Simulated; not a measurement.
**BGeH (singlet): correlated methods under varied settings at distance B2–H3 = 1.900 Å**

What do other methods and options give for BGeH (singlet) at this geometry, and how long do they take?

Method: the settings change from run to run; program: unnamed code, Gaussian basis.

28 further runs of the same task are left out: 2 for a mislabelled method, 1 for a known fault of the program, 22 that didn't finish, 3 set aside as unsound or not needed.

## (1) The geometry

The geometry derives from a PBE0/def2-TZVP stationary point (not a proven minimum). One bond is set to the value named and the two fragments are kept rigid. No spin-orbit coupling is included. The filled d shell of Ge may be among the frozen orbitals whatever the setting's name suggests; the logs give the count.

3 atoms, charge 0, spin multiplicity 1.

Atoms are counted from 1 here; the program's logs count them from 0.

Bond lengths: Ge1–B2 1.963 Å.

## (2) CCSDT(Q) on UHF/STO-3G

Input file in.yaml:

```yaml
crystal:
  periodic: [false, false, false]
  atoms:
    - {symbol: Ge, position_ang: [0.000000, 0.000000, 1.941873]}
    - {symbol: B, position_ang: [0.000000, 0.000000, -0.020937]}
    - {symbol: H, position_ang: [0.000000, 0.000000, -1.920937]}
basis:
  gaussian: {orbitals: STO-3G}
magnetization: {spin_polarized: true, initial_magnetization: 0}
correlation: {method: ccsdt_q, electrons: outside_noble_gas}
output: {forces: true}
```

On the command line:

```console
$ dft run in.yaml --threads 1 --pin off --events-out ev --progress --plain --max-ram 2393MiB
```

Log (excerpt; [...] marks lines left out):

```text
Functional definition: HF
  name "HF"
  cite "Fock, Z. Phys. 61, 126 (1930) doi:10.1007/BF01340294"
  parent pbe
[...]
306 factors; integrals over basis functions are off by at most 4.4e-8 eV
[...]
mean field -56501.61979126 eV, -2076.3962291553 hartree, gradient 1.5e-6 eV, S^2 1.485211; 31 other end points of the search recorded, 0 dependent functions left out
determinant -56501.61979126 eV, -2076.3962291553 hartree, with singles and doubles -56504.53132105 eV, -2076.5032259018 hartree
determinant -56501.20213677 eV, -2076.3808806358 hartree, with singles and doubles -56504.14363622 eV, -2076.4889787469 hartree
determinant -56500.94948016 eV, -2076.3715956769 hartree, with singles and doubles -56504.65752689 eV, -2076.5078638807 hartree
determinant -56500.39151350 eV, -2076.3510907804 hartree, with singles and doubles -56504.24228798 eV, -2076.4926041324 hartree
determinant -56500.10120970 eV, -2076.3404223124 hartree, with singles and doubles -56504.29239951 eV, -2076.4944456969 hartree
determinant -56500.04948964 eV, -2076.3385216352 hartree, with singles and doubles -56502.81549028 eV, -2076.4401702839 hartree
determinant -56499.38176246 eV, -2076.3139831140 hartree, with singles and doubles -56502.95771404 eV, -2076.4453969106 hartree
determinant -56499.04803479 eV, -2076.3017188482 hartree, with singles and doubles -56502.80863563 eV, -2076.4399183800 hartree
[...]
determinant -56501.20213677 eV, -2076.3808806358 hartree, with singles and doubles -56504.18746515 eV, -2076.4905894305 hartree
determinant -56500.94948016 eV, -2076.3715956769 hartree, with singles and doubles -56504.71106167 eV, -2076.5098312475 hartree
determinant -56500.39151350 eV, -2076.3510907804 hartree, with singles and doubles -56504.28194793 eV, -2076.4940616086 hartree
determinant -56500.10120970 eV, -2076.3404223124 hartree, with singles and doubles -56504.29377074 eV, -2076.4944960889 hartree
15 core orbitals not correlated, not the lowest: weight in the atoms' cores, before any rotation towards them, 0.843 or more for the frozen orbitals, at most 0.143 for the correlated occupied ones
reference -56500.94948016 eV, -2076.3715956769 hartree; 4, 4 occupied and 5, 5 virtual orbitals, 306 factors
second order -2.57456629 eV of doubles, -0.00000000 eV of singles
cycle   1  -3.17227103 eV  change   -6.0e-1 eV  update   1.1e-1
[...]
cycle  27  -4.17501192 eV  change   -7.3e-8 eV  update   1.5e-7
perturbative correction -0.02249285 eV, -0.0008265970 hartree
WARN: the results are in doubt because among natural orbitals full CI differs from the method by +0.595 eV
[...]
Total energy: -56505.14698494 eV, -2076.5258511321 hartree
Atom 0 at     0.000000     0.000000     1.941873 Å, force     0.000000    -0.000000    -2.730305 eV/Å
Atom 1 at     0.000000     0.000000    -0.020937 Å, force     0.000000    -0.000000    -1.470560 eV/Å
Atom 2 at     0.000000     0.000000    -1.920937 Å, force    -0.000000    -0.000000     4.200865 eV/Å
Dipole moment:    -0.000000    -0.000000     0.045254 e Å
In doubt: among natural orbitals full CI differs from the method by +0.595 eV
```

Run time: 9 s. Hardware: 1 thread of Arm Neoverse V2, shared host.

From the report: ⟨S²⟩ of the determinant 1.001 (pure singlet: 0.00); correlation -4.1975 eV; T1 0.019; largest double amplitude 1.01. The determinant is far from a pure spin state, so its energy mixes those of several spin states (harmless only where they are near-degenerate, as at dissociation). Mind the lines of doubt at the end of the log.

## (3) BCCD(T) on UHF/6-31G*

in.yaml: that of step 2 with these lines changed.

```diff
@@ -7,5 +7,4 @@
 basis:
-  gaussian: {orbitals: STO-3G}
+  gaussian: {orbitals: "6-31G*"}
 magnetization: {spin_polarized: true, initial_magnetization: 0}
-correlation: {method: ccsdt_q, electrons: outside_noble_gas}
-output: {forces: true}
+correlation: {method: bccd_t, electrons: outside_noble_gas}
```

Same command.

Log (excerpt; [...] marks lines left out):

```text
Functional definition: HF
  name "HF"
  cite "Fock, Z. Phys. 61, 126 (1930) doi:10.1007/BF01340294"
  parent pbe
[...]
481 factors; integrals over basis functions are off by at most 7.4e-4 eV
[...]
mean field -57147.97799167 eV, -2100.1494549033 hartree, gradient 3.4e-6 eV, S^2 1.290351; 36 other end points of the search recorded, 0 dependent functions left out
determinant -57147.97799167 eV, -2100.1494549033 hartree, with singles and doubles -57152.41435639 eV, -2100.3124882994 hartree
determinant -57147.32402332 eV, -2100.1254220094 hartree, with singles and doubles -57151.89402336 eV, -2100.2933664132 hartree
determinant -57147.07096221 eV, -2100.1161221854 hartree, with singles and doubles -57151.97354748 eV, -2100.2962888709 hartree
determinant -57147.02694234 eV, -2100.1145044847 hartree, with singles and doubles -57151.99048502 eV, -2100.2969113140 hartree
[...]
determinant -57147.07096221 eV, -2100.1161221854 hartree, with singles and doubles -57151.97422942 eV, -2100.2963139316 hartree
determinant -57147.02694234 eV, -2100.1145044847 hartree, with singles and doubles -57151.98268865 eV, -2100.2966248028 hartree
15 core orbitals not correlated: weight in the atoms' cores, before any rotation towards them, 0.999 or more for the frozen orbitals, at most 0.000 for the correlated occupied ones
reference -57147.97799167 eV, -2100.1494549033 hartree; 4, 4 occupied and 33, 33 virtual orbitals, 481 factors
second order -3.14028236 eV of doubles, -0.00000000 eV of singles
cycle   1  -4.51383156 eV  change   -6.6e-2 eV  update   3.9e-2
[...]
cycle  18  -4.46232946 eV  change    3.5e-6 eV  update   2.0e-6
perturbative correction -0.28910180 eV, -0.0106242952 hartree
WARN: the results are in doubt because among natural orbitals full CI differs from the method by +0.527 eV
Total energy: -57152.72942293 eV, -2100.3240667815 hartree
In doubt: among natural orbitals full CI differs from the method by +0.527 eV
```

It took 25 s on 1 thread of Arm Neoverse V2, shared host.

From the report: ⟨S²⟩ of the determinant 1.290 (pure singlet: 0.00); correlation -4.7514 eV; largest double amplitude 0.15. The determinant is far from a pure spin state, so its energy mixes those of several spin states (harmless only where they are near-degenerate, as at dissociation). Mind the lines of doubt at the end of the log.

## (4) CCSD on UHF/def2-SVP

in.yaml: that of step 3 with these lines changed.

```diff
@@ -7,4 +7,6 @@
 basis:
-  gaussian: {orbitals: "6-31G*"}
+  gaussian: {orbitals: def2-SVP}
 magnetization: {spin_polarized: true, initial_magnetization: 0}
-correlation: {method: bccd_t, electrons: outside_noble_gas}
+correlation: {method: ccsd, electrons: outside_noble_gas, diis_vectors: 1}
+accuracy: high
+output: {forces: true}
```

Launched as before.

Log (excerpt; [...] marks lines left out):

```text
Functional definition: HF
  name "HF"
  cite "Fock, Z. Phys. 61, 126 (1930) doi:10.1007/BF01340294"
  parent pbe
[...]
900 factors; integrals over basis functions are off by at most 4.7e-9 eV
[...]
mean field -57148.10504061 eV, -2100.1541238656 hartree, gradient 1.8e-8 eV, S^2 1.258464; 29 other end points of the search recorded, 0 dependent functions left out
determinant -57148.10504061 eV, -2100.1541238656 hartree, with singles and doubles -57152.66695659 eV, -2100.3217711856 hartree
determinant -57147.44153827 eV, -2100.1297406041 hartree, with singles and doubles -57152.15325205 eV, -2100.3028928919 hartree
determinant -57147.19738810 eV, -2100.1207682511 hartree, with singles and doubles -57152.22334559 eV, -2100.3054687821 hartree
determinant -57147.17122946 eV, -2100.1198069389 hartree, with singles and doubles -57152.23387799 eV, -2100.3058558406 hartree
[...]
15 core orbitals not correlated: weight in the atoms' cores, before any rotation towards them, 0.999 or more for the frozen orbitals, at most 0.000 for the correlated occupied ones
reference -57148.03612687 eV, -2100.1515913322 hartree; 4, 4 occupied and 32, 32 virtual orbitals, 900 factors
second order -3.67323518 eV of doubles, -0.00000000 eV of singles
cycle   1  -4.67037130 eV  change   -1.1e-6 eV  update   6.2e-5
[...]
cycle  32  -4.67036997 eV  change   2.2e-10 eV  update  3.8e-10
WARN: the results are in doubt because among natural orbitals full CI differs from the method by +0.444 eV
[...]
Total energy: -57152.70649684 eV, -2100.3232242629 hartree
Atom 0 at     0.000000     0.000000     1.941873 Å, force     0.000000    -0.000000     0.221943 eV/Å
Atom 1 at     0.000000     0.000000    -0.020937 Å, force    -0.000000     0.000000    -3.819273 eV/Å
Atom 2 at     0.000000     0.000000    -1.920937 Å, force     0.000000     0.000000     3.597330 eV/Å
Dipole moment:    -0.000000    -0.000000     0.120591 e Å
In doubt: among natural orbitals full CI differs from the method by +0.444 eV
```

Run time: 38 s. Hardware: 1 thread of Arm Neoverse V2, shared host.

From the report: ⟨S²⟩ of the determinant 1.010 (pure singlet: 0.00); correlation -4.6704 eV; T1 0.020; largest double amplitude 0.14. The determinant is far from a pure spin state, so its energy mixes those of several spin states (harmless only where they are near-degenerate, as at dissociation). The program marks this result as in doubt; its last lines say why.

## (5) All runs side by side

 † marks a result that the program doubts.

```tsv
level	correlated	functions	energy (eV)	time
CCSDT(Q) on UHF/STO-3G †	outside noble gas	24	-56505.1470	9 s
BCCD(T) on UHF/6-31G* †	outside noble gas	52	-57152.7294	25 s
CCSD on UHF/def2-SVP †	outside noble gas	51	-57152.7065	38 s
```

## (6) What came out

| quantity | value |
| --- | --- |
| runs | 3 |
| quickest | CCSDT(Q) on UHF/STO-3G †, 9 s |
| slowest | CCSD on UHF/def2-SVP †, 38 s |

In words: Total energies in different bases, with other cores or another treatment of relativity can't be set against each other. CCSD on UHF/def2-SVP † took 4 times as long as CCSDT(Q) on UHF/STO-3G †; the jobs differ in more than the method.
